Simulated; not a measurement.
**BH₃Br (doublet): one geometry, many settings at distance Br1–H2 along a hydrogen transfer = 1.712 Å**

Aim: run BH₃Br (doublet) at one geometry under a spread of methods and options, and see what each costs and gives.

Method: the settings change from run to run; program: unnamed code, Gaussian basis.

16 further runs of the same task are left out: 9 for a known fault of the program, 1 for a mislabelled method, 6 that didn't finish.

## Step 1: The geometry

The geometry derives from fragments relaxed apart (PBE0/def2-TZVP) and kept rigid, so it is no stationary point. A hydrogen atom is moved between rigid fragments. No spin-orbit coupling is included. The filled d shell of Br may be among the frozen orbitals whatever the setting's name suggests; the logs give the count.

5 atoms, charge 0, spin multiplicity 2.

Atoms are counted from 1 here; the program's logs count them from 0.

Bond lengths: Br1–H2 1.712 Å, H2–B3 1.218 Å, B3–H4 1.191 Å, B3–H5 1.191 Å. Angles: Br1–H2–B3 180.0°, H2–B3–H4 115.3°, H2–B3–H5 115.3°, H4–B3–H5 129.4°.

Coordinates:

```xyz
5
charge 0, multiplicity 2
Br   -0.4303    0.0000    0.0000
H     1.2817    0.0000    0.0000
B     2.4997    0.0000    0.0000
H     3.0088    0.0000    1.0770
H     3.0088    0.0000   -1.0770
```

## Step 2: BCCD(T) on UHF/STO-3G

Contents of in.yaml:

```yaml
crystal:
  periodic: [false, false, false]
  atoms:
    - {symbol: Br, position_ang: [-0.430287, 0.000000, 0.000000]}
    - {symbol: H, position_ang: [1.281713, 0.000000, 0.000000]}
    - {symbol: B, position_ang: [2.499713, 0.000000, 0.000000]}
    - {symbol: H, position_ang: [3.008786, 0.000000, 1.077008]}
    - {symbol: H, position_ang: [3.008786, 0.000000, -1.077008]}
basis:
  gaussian: {orbitals: STO-3G, point_charges: [{charge: 0.50, position_ang: [7.972, 0.270, -0.842]}]}
magnetization: {spin_polarized: true, initial_magnetization: 1}
correlation: {method: bccd_t, electrons: valence}
```

Started as:

```
$ dft run in.yaml --threads 1 --pin off --events-out ev --progress --plain --max-ram 2393MiB
```

What it wrote (excerpt; [...] marks lines left out):

```text
Functional definition: HF
  name "HF"
  cite "Fock, Z. Phys. 61, 126 (1930) doi:10.1007/BF01340294"
  parent pbe
[...]
279 factors; integrals over basis functions are off by at most 2.9e-5 eV
[...]
mean field -69951.39739199 eV, -2570.6664393954 hartree, gradient 2.4e-6 eV, S^2 0.756872; 8 other end points of the search recorded, 0 dependent functions left out
determinant -69951.39739199 eV, -2570.6664393954 hartree, with singles and doubles -69952.89467483 eV, -2570.7214635251 hartree
determinant -69950.12561740 eV, -2570.6197025415 hartree, with singles and doubles -69951.58221038 eV, -2570.6732313461 hartree
determinant -69950.09911256 eV, -2570.6187285064 hartree, with singles and doubles -69951.55593440 eV, -2570.6722657217 hartree
10 core orbitals not correlated: weight in the atoms' cores, before any rotation towards them, 1.000 or more for the frozen orbitals, at most 0.000 for the correlated occupied ones
reference -69951.39739199 eV, -2570.6664393954 hartree; 12, 11 occupied and 4, 5 virtual orbitals, 279 factors
second order -1.02732349 eV of doubles, -0.00000000 eV of singles
cycle   1  -1.49690776 eV  change    3.8e-4 eV  update   1.3e-3
[...]
cycle   6  -1.49649537 eV  change    1.0e-6 eV  update   1.1e-5
perturbative correction -0.00873540 eV, -0.0003210201 hartree
Total energy: -69952.90262276 eV, -2570.7217556062 hartree
```

It took 0.72 s on 1 thread of Intel Xeon 6975P-C, shared host.

From the report: ⟨S²⟩ of the determinant 0.757 (pure doublet: 0.75); correlation -1.5052 eV; largest double amplitude 0.06.

## Step 3: CASCI(3,5)/STO-3G

in.yaml: that of step 2 with these lines changed.

```diff
@@ -9,4 +9,5 @@
 basis:
-  gaussian: {orbitals: STO-3G, point_charges: [{charge: 0.50, position_ang: [7.972, 0.270, -0.842]}]}
-magnetization: {spin_polarized: true, initial_magnetization: 1}
-correlation: {method: bccd_t, electrons: valence}
+  gaussian: {orbitals: STO-3G}
+magnetization: {spin_polarized: false, initial_magnetization: 1}
+correlation: {active_space: {window: {electrons: 3, orbitals: 5}, fixed_orbitals: true}}
+scf: {lower_state_search: off}
```

Launched as before.

What it wrote:

```text
Functional definition: HF
  name "HF"
  cite "Fock, Z. Phys. 61, 126 (1930) doi:10.1007/BF01340294"
  parent pbe
  exchange = exact_x
  correlation = 0
these checks for a lower state are left out or cut short: stability, starts, cluster_reference, orbital_swaps, neighbouring_geometries, increment
279 factors; integrals over basis functions are off by at most 2.9e-5 eV
mean field evaluation 1: about -69948.7607 eV, gradient 1.4e1 eV
mean field evaluation 2: about -69948.7771 eV, gradient 1.4e1 eV
mean field evaluation 4: about -69951.3142 eV, gradient 1.7e0 eV
mean field evaluation 8: about -69951.3644 eV, gradient 1.4e-2 eV
mean field -69951.36444601 eV, -2570.6652286531 hartree, gradient 1.4e-6 eV, S^2 0.750000; 0 other end points of the search recorded, 0 dependent functions left out
reference -69951.36444601 eV, -2570.6652286531 hartree; 22, 21 occupied and 4, 5 virtual orbitals, 279 factors
state -69951.36450397 eV, -2570.6652307832 hartree
Total energy: -69951.36450397 eV, -2570.6652307832 hartree
Checks for a lower state left out: stability, starts, cluster_reference, orbital_swaps, neighbouring_geometries, increment
```

Run time: 0.12 s. Hardware: 1 thread of Intel Xeon 6975P-C, shared host.

From the report: 14 determinants; active occupations 2.00, 1.00, 0.00, 0.00, 0.00.

## Step 4: MP2 on UHF/cc-pVDZ

in.yaml: that of step 3 with these lines changed.

```diff
@@ -9,5 +9,5 @@
 basis:
-  gaussian: {orbitals: STO-3G}
-magnetization: {spin_polarized: false, initial_magnetization: 1}
-correlation: {active_space: {window: {electrons: 3, orbitals: 5}, fixed_orbitals: true}}
-scf: {lower_state_search: off}
+  gaussian: {orbitals: cc-pVDZ}
+magnetization: {spin_polarized: true, initial_magnetization: 1}
+correlation: {method: mp2, electrons: outside_noble_gas}
+output: {forces: true}
```

Same command.

What it wrote (excerpt; [...] marks lines left out):

```text
Functional definition: HF
  name "HF"
  cite "Fock, Z. Phys. 61, 126 (1930) doi:10.1007/BF01340294"
  parent pbe
[...]
576 factors; integrals over basis functions are off by at most 1.6e-3 eV
[...]
mean field -70715.01999367 eV, -2598.7290524052 hartree, gradient 2.3e-6 eV, S^2 0.766413; 0 other end points of the search recorded, 0 dependent functions left out
15 core orbitals not correlated: weight in the atoms' cores, before any rotation towards them, 1.000 or more for the frozen orbitals, at most 0.000 for the correlated occupied ones
reference -70715.01999367 eV, -2598.7290524052 hartree; 7, 6 occupied and 34, 35 virtual orbitals, 576 factors
second order -5.42186409 eV of doubles, -0.00000000 eV of singles
[...]
Total energy: -70720.44185776 eV, -2598.9283022354 hartree
Atom 0 at    -0.430287     0.000000     0.000000 Å, force    -1.476417     0.000000    -0.000000 eV/Å
Atom 1 at     1.281713     0.000000     0.000000 Å, force     0.046828     0.000000     0.000000 eV/Å
Atom 2 at     2.499713     0.000000     0.000000 Å, force     0.909091    -0.000000    -0.000000 eV/Å
Atom 3 at     3.008786     0.000000     1.077008 Å, force     0.260249     0.000000     0.090629 eV/Å
Atom 4 at     3.008786     0.000000    -1.077008 Å, force     0.260249    -0.000000    -0.090629 eV/Å
Dipole moment:     0.423632    -0.000000     0.000000 e Å
```

Wall time 1 s (1 thread of Intel Xeon 6975P-C, shared host).

From the report: ⟨S²⟩ of the determinant 0.766 (pure doublet: 0.75).

## Step 5: HF/def2-SVP

in.yaml: that of step 4 with these lines changed.

```diff
@@ -9,5 +9,5 @@
 basis:
-  gaussian: {orbitals: cc-pVDZ}
+  gaussian: {orbitals: def2-SVP}
 magnetization: {spin_polarized: true, initial_magnetization: 1}
-correlation: {method: mp2, electrons: outside_noble_gas}
-output: {forces: true}
+hamiltonian: {xc: hf}
+output: {forces: true, orbitals: {seedname: orbitals}}
```

Same command.

What it wrote (excerpt; [...] marks lines left out):

```text
Functional definition: HF
  name "HF"
  cite "Fock, Z. Phys. 61, 126 (1930) doi:10.1007/BF01340294"
  parent pbe
[...]
606 factors; integrals over basis functions are off by at most 1.6e-3 eV
[...]
mean field -70706.67415239 eV, -2598.4223483954 hartree, gradient 1.4e-5 eV, S^2 0.766630; 0 other end points of the search recorded, 0 dependent functions left out
[...]
reference -70706.67415239 eV, -2598.4223483954 hartree; 22, 21 occupied and 39, 40 virtual orbitals, 606 factors
Total energy: -70706.67415239 eV, -2598.4223483954 hartree
Atom 0 at    -0.430287     0.000000     0.000000 Å, force    -2.159763     0.000000    -0.000000 eV/Å
Atom 1 at     1.281713     0.000000     0.000000 Å, force     0.905202    -0.000000    -0.000000 eV/Å
Atom 2 at     2.499713     0.000000     0.000000 Å, force     0.767848     0.000000     0.000000 eV/Å
Atom 3 at     3.008786     0.000000     1.077008 Å, force     0.243356    -0.000000    -0.098017 eV/Å
Atom 4 at     3.008786     0.000000    -1.077008 Å, force     0.243356     0.000000     0.098017 eV/Å
Dipole moment:     0.390832    -0.000000    -0.000000 e Å
```

It took 0.57 s on 1 thread of Intel Xeon 6975P-C, shared host.

From the report: ⟨S²⟩ of the determinant 0.767 (pure doublet: 0.75).

## Step 6: CCSD(T) on ROHF/6-31G

in.yaml: that of step 5 with these lines changed.

```diff
@@ -9,5 +9,5 @@
 basis:
-  gaussian: {orbitals: def2-SVP}
-magnetization: {spin_polarized: true, initial_magnetization: 1}
-hamiltonian: {xc: hf}
-output: {forces: true, orbitals: {seedname: orbitals}}
+  gaussian: {orbitals: 6-31G}
+magnetization: {spin_polarized: false, initial_magnetization: 1}
+correlation: {method: ccsd_t, electrons: valence, diis_vectors: 2}
+scf: {omitted_lower_state_checks: [cluster_reference]}
```

Launched as before.

What it wrote (excerpt; [...] marks lines left out):

```text
Functional definition: HF
  name "HF"
  cite "Fock, Z. Phys. 61, 126 (1930) doi:10.1007/BF01340294"
  parent pbe
[...]
481 factors; integrals over basis functions are off by at most 6.9e-4 eV
[...]
mean field -70705.54031695 eV, -2598.3806807115 hartree, gradient 4.8e-6 eV, S^2 0.750000; 2 other end points of the search recorded, 0 dependent functions left out
10 core orbitals not correlated: weight in the atoms' cores, before any rotation towards them, 1.000 or more for the frozen orbitals, at most 0.000 for the correlated occupied ones
reference -70705.54031695 eV, -2598.3806807115 hartree; 12, 11 occupied and 22, 23 virtual orbitals, 481 factors
second order -6.09906232 eV of doubles, -0.05847604 eV of singles
cycle   1  -6.31983865 eV  change   -1.6e-1 eV  update   5.2e-2
[...]
cycle  11  -6.53838032 eV  change    6.6e-6 eV  update   2.7e-5
perturbative correction -0.06411841 eV, -0.0023563082 hartree
Total energy: -70712.14281568 eV, -2598.6233180645 hartree
Checks for a lower state left out: cluster_reference
```

Wall time 1 s (1 thread of Intel Xeon 6975P-C, shared host).

From the report: correlation -6.6025 eV; T1 0.012; largest double amplitude 0.05.

## Step 7: CCSD(T) on UHF/cc-pVDZ

in.yaml: that of step 6 with these lines changed.

```diff
@@ -9,5 +9,5 @@
 basis:
-  gaussian: {orbitals: 6-31G}
-magnetization: {spin_polarized: false, initial_magnetization: 1}
-correlation: {method: ccsd_t, electrons: valence, diis_vectors: 2}
+  gaussian: {orbitals: cc-pVDZ}
+magnetization: {spin_polarized: true, initial_magnetization: 1}
+correlation: {method: ccsd_t, electrons: outside_noble_gas}
 scf: {omitted_lower_state_checks: [cluster_reference]}
```

Same command.

What it wrote (excerpt; [...] marks lines left out):

```text
Functional definition: HF
  name "HF"
  cite "Fock, Z. Phys. 61, 126 (1930) doi:10.1007/BF01340294"
  parent pbe
[...]
576 factors; integrals over basis functions are off by at most 1.6e-3 eV
[...]
mean field -70715.01999367 eV, -2598.7290524052 hartree, gradient 2.3e-6 eV, S^2 0.766413; 0 other end points of the search recorded, 0 dependent functions left out
15 core orbitals not correlated: weight in the atoms' cores, before any rotation towards them, 1.000 or more for the frozen orbitals, at most 0.000 for the correlated occupied ones
reference -70715.01999367 eV, -2598.7290524052 hartree; 7, 6 occupied and 34, 35 virtual orbitals, 576 factors
second order -5.42186409 eV of doubles, -0.00000000 eV of singles
cycle   1  -6.16035372 eV  change   -7.4e-1 eV  update   5.8e-2
[...]
cycle  10  -6.40337219 eV  change    3.2e-6 eV  update   8.8e-6
perturbative correction -0.10506867 eV, -0.0038612022 hartree
Total energy: -70721.52843452 eV, -2598.9682331950 hartree
Checks for a lower state left out: cluster_reference
```

Wall time 1.1 s (1 thread of Intel Xeon 6975P-C, shared host).

From the report: ⟨S²⟩ of the determinant 0.766 (pure doublet: 0.75); correlation -6.5084 eV; T1 0.011; largest double amplitude 0.04.

## Step 8: CISD/cc-pVDZ

Contents of in.yaml:

```yaml
crystal:
  periodic: [false, false, false]
  atoms:
    - {symbol: Br, position_ang: [-0.430287, 0.000000, 0.000000]}
    - {symbol: H, position_ang: [1.281713, 0.000000, 0.000000]}
    - {symbol: B, position_ang: [2.499713, 0.000000, 0.000000]}
    - {symbol: H, position_ang: [3.008786, 0.000000, 1.077008]}
    - {symbol: H, position_ang: [3.008786, 0.000000, -1.077008]}
basis:
  gaussian: {orbitals: cc-pVDZ, point_charges: [{charge: -0.50, position_ang: [7.944, -0.705, 0.418]}]}
magnetization: {spin_polarized: false, initial_magnetization: 1}
correlation: {active_space: {ras: {orbitals: [6, 1, 34], electrons: 13, max_holes: 2, max_particles: 2}, fixed_orbitals: true}}
scf: {lower_state_search: full}
output: {forces: true}
```

Launched as before.

What it wrote (excerpt; [...] marks lines left out):

```text
Functional definition: HF
  name "HF"
  cite "Fock, Z. Phys. 61, 126 (1930) doi:10.1007/BF01340294"
  parent pbe
[...]
576 factors; integrals over basis functions are off by at most 1.6e-3 eV
[...]
mean field -70714.91674647 eV, -2598.7252581408 hartree, gradient 3.2e-6 eV, S^2 0.750000; 6 other end points of the search recorded, 0 dependent functions left out
reference -70714.91674647 eV, -2598.7252581408 hartree; 22, 21 occupied and 34, 35 virtual orbitals, 576 factors
state -70720.97871816 eV, -2598.9480314912 hartree
[...]
Total energy: -70720.97871816 eV, -2598.9480314912 hartree
Atom 0 at    -0.430287     0.000000     0.000000 Å, force    -1.635308     0.001919    -0.000992 eV/Å
Atom 1 at     1.281713     0.000000     0.000000 Å, force     0.176127    -0.001545    -0.002368 eV/Å
Atom 2 at     2.499713     0.000000     0.000000 Å, force     0.990431    -0.014874     0.012962 eV/Å
Atom 3 at     3.008786     0.000000     1.077008 Å, force     0.244204     0.006417     0.067830 eV/Å
Atom 4 at     3.008786     0.000000    -1.077008 Å, force     0.243533     0.006108    -0.075789 eV/Å
Dipole moment:     0.490444    -0.003615     0.003627 e Å
```

Run time: 7 s. Hardware: 1 thread of Intel Xeon 6975P-C, shared host.

From the report: 108,671 determinants.

## Step 9: CCSD(T) on ROHF/6-31G*

Contents of in.yaml:

```yaml
crystal:
  periodic: [false, false, false]
  atoms:
    - {symbol: Br, position_ang: [-0.430287, 0.000000, 0.000000]}
    - {symbol: H, position_ang: [1.281713, 0.000000, 0.000000]}
    - {symbol: B, position_ang: [2.499713, 0.000000, 0.000000]}
    - {symbol: H, position_ang: [3.008786, 0.000000, 1.077008]}
    - {symbol: H, position_ang: [3.008786, 0.000000, -1.077008]}
basis:
  gaussian: {orbitals: "6-31G*"}
magnetization: {spin_polarized: false, initial_magnetization: 1}
correlation: {method: ccsd_t, electrons: valence}
```

Launched as before.

What it wrote (excerpt; [...] marks lines left out):

```text
Functional definition: HF
  name "HF"
  cite "Fock, Z. Phys. 61, 126 (1930) doi:10.1007/BF01340294"
  parent pbe
[...]
566 factors; integrals over basis functions are off by at most 6.7e-4 eV
[...]
mean field -70707.16104321 eV, -2598.4402413030 hartree, gradient 4.2e-6 eV, S^2 0.750000; 3 other end points of the search recorded, 0 dependent functions left out
[...]
determinant -70707.16104321 eV, -2598.4402413030 hartree, with singles and doubles -70716.73203260 eV, -2598.7919686755 hartree
determinant -70705.55077463 eV, -2598.3810650241 hartree, with singles and doubles -70714.98675395 eV, -2598.7278308681 hartree
determinant -70705.51086280 eV, -2598.3795982912 hartree, with singles and doubles -70714.94527604 eV, -2598.7263065830 hartree
10 core orbitals not correlated: weight in the atoms' cores, before any rotation towards them, 1.000 or more for the frozen orbitals, at most 0.000 for the correlated occupied ones
reference -70707.16104321 eV, -2598.4402413030 hartree; 12, 11 occupied and 34, 35 virtual orbitals, 566 factors
second order -8.95729145 eV of doubles, -0.09360975 eV of singles
cycle   1  -9.57007582 eV  change    9.1e-4 eV  update   5.4e-4
[...]
cycle   6  -9.57019634 eV  change   -2.7e-5 eV  update   5.7e-6
perturbative correction -0.14626134 eV, -0.0053750050 hartree
Total energy: -70716.87750089 eV, -2598.7973145367 hartree
```

Run time: 4.4 s. Hardware: 1 thread of Intel Xeon 6975P-C, shared host.

From the report: correlation -9.7165 eV; T1 0.013; largest double amplitude 0.05.

## Step 10: The runs in one table

Where basis and cores are those of an earlier UCCSDT(Q)/cc-pVDZ run (-70721.5553 eV), and the state is the same kind, the miss against it is given.

```
                                        level         correlated  functions  energy (eV)  from UCCSDT(Q) (meV)    time
BCCD(T) on UHF/STO-3G (beside a point charge)            valence         26  -69952.9026                        0.72 s
                            CASCI(3,5)/STO-3G                            26  -69951.3645                        0.12 s
                           MP2 on UHF/cc-pVDZ  outside noble gas         56  -70720.4419                1113.5     1 s
                                  HF/def2-SVP                            61  -70706.6742                        0.57 s
                        CCSD(T) on ROHF/6-31G            valence         44  -70712.1428                           1 s
                       CCSD(T) on UHF/cc-pVDZ  outside noble gas         56  -70721.5284                  26.9   1.1 s
         CISD/cc-pVDZ (beside a point charge)  outside noble gas         56  -70720.9787                           7 s
                       CCSD(T) on ROHF/6-31G*            valence         56  -70716.8775                         4.4 s
```

## Step 11: Summary of results

| quantity | value |
| --- | --- |
| runs | 8 |
| quickest | CASCI(3,5)/STO-3G, 0.12 s |
| slowest | CISD/cc-pVDZ (beside a point charge), 7 s |

Total energies in different bases, with other cores or another treatment of relativity can't be set against each other. CISD/cc-pVDZ (beside a point charge) took 59 times as long as CASCI(3,5)/STO-3G; the jobs differ in more than the method. Among the correlated runs with a miss given, it spans +27 to +1113 meV.
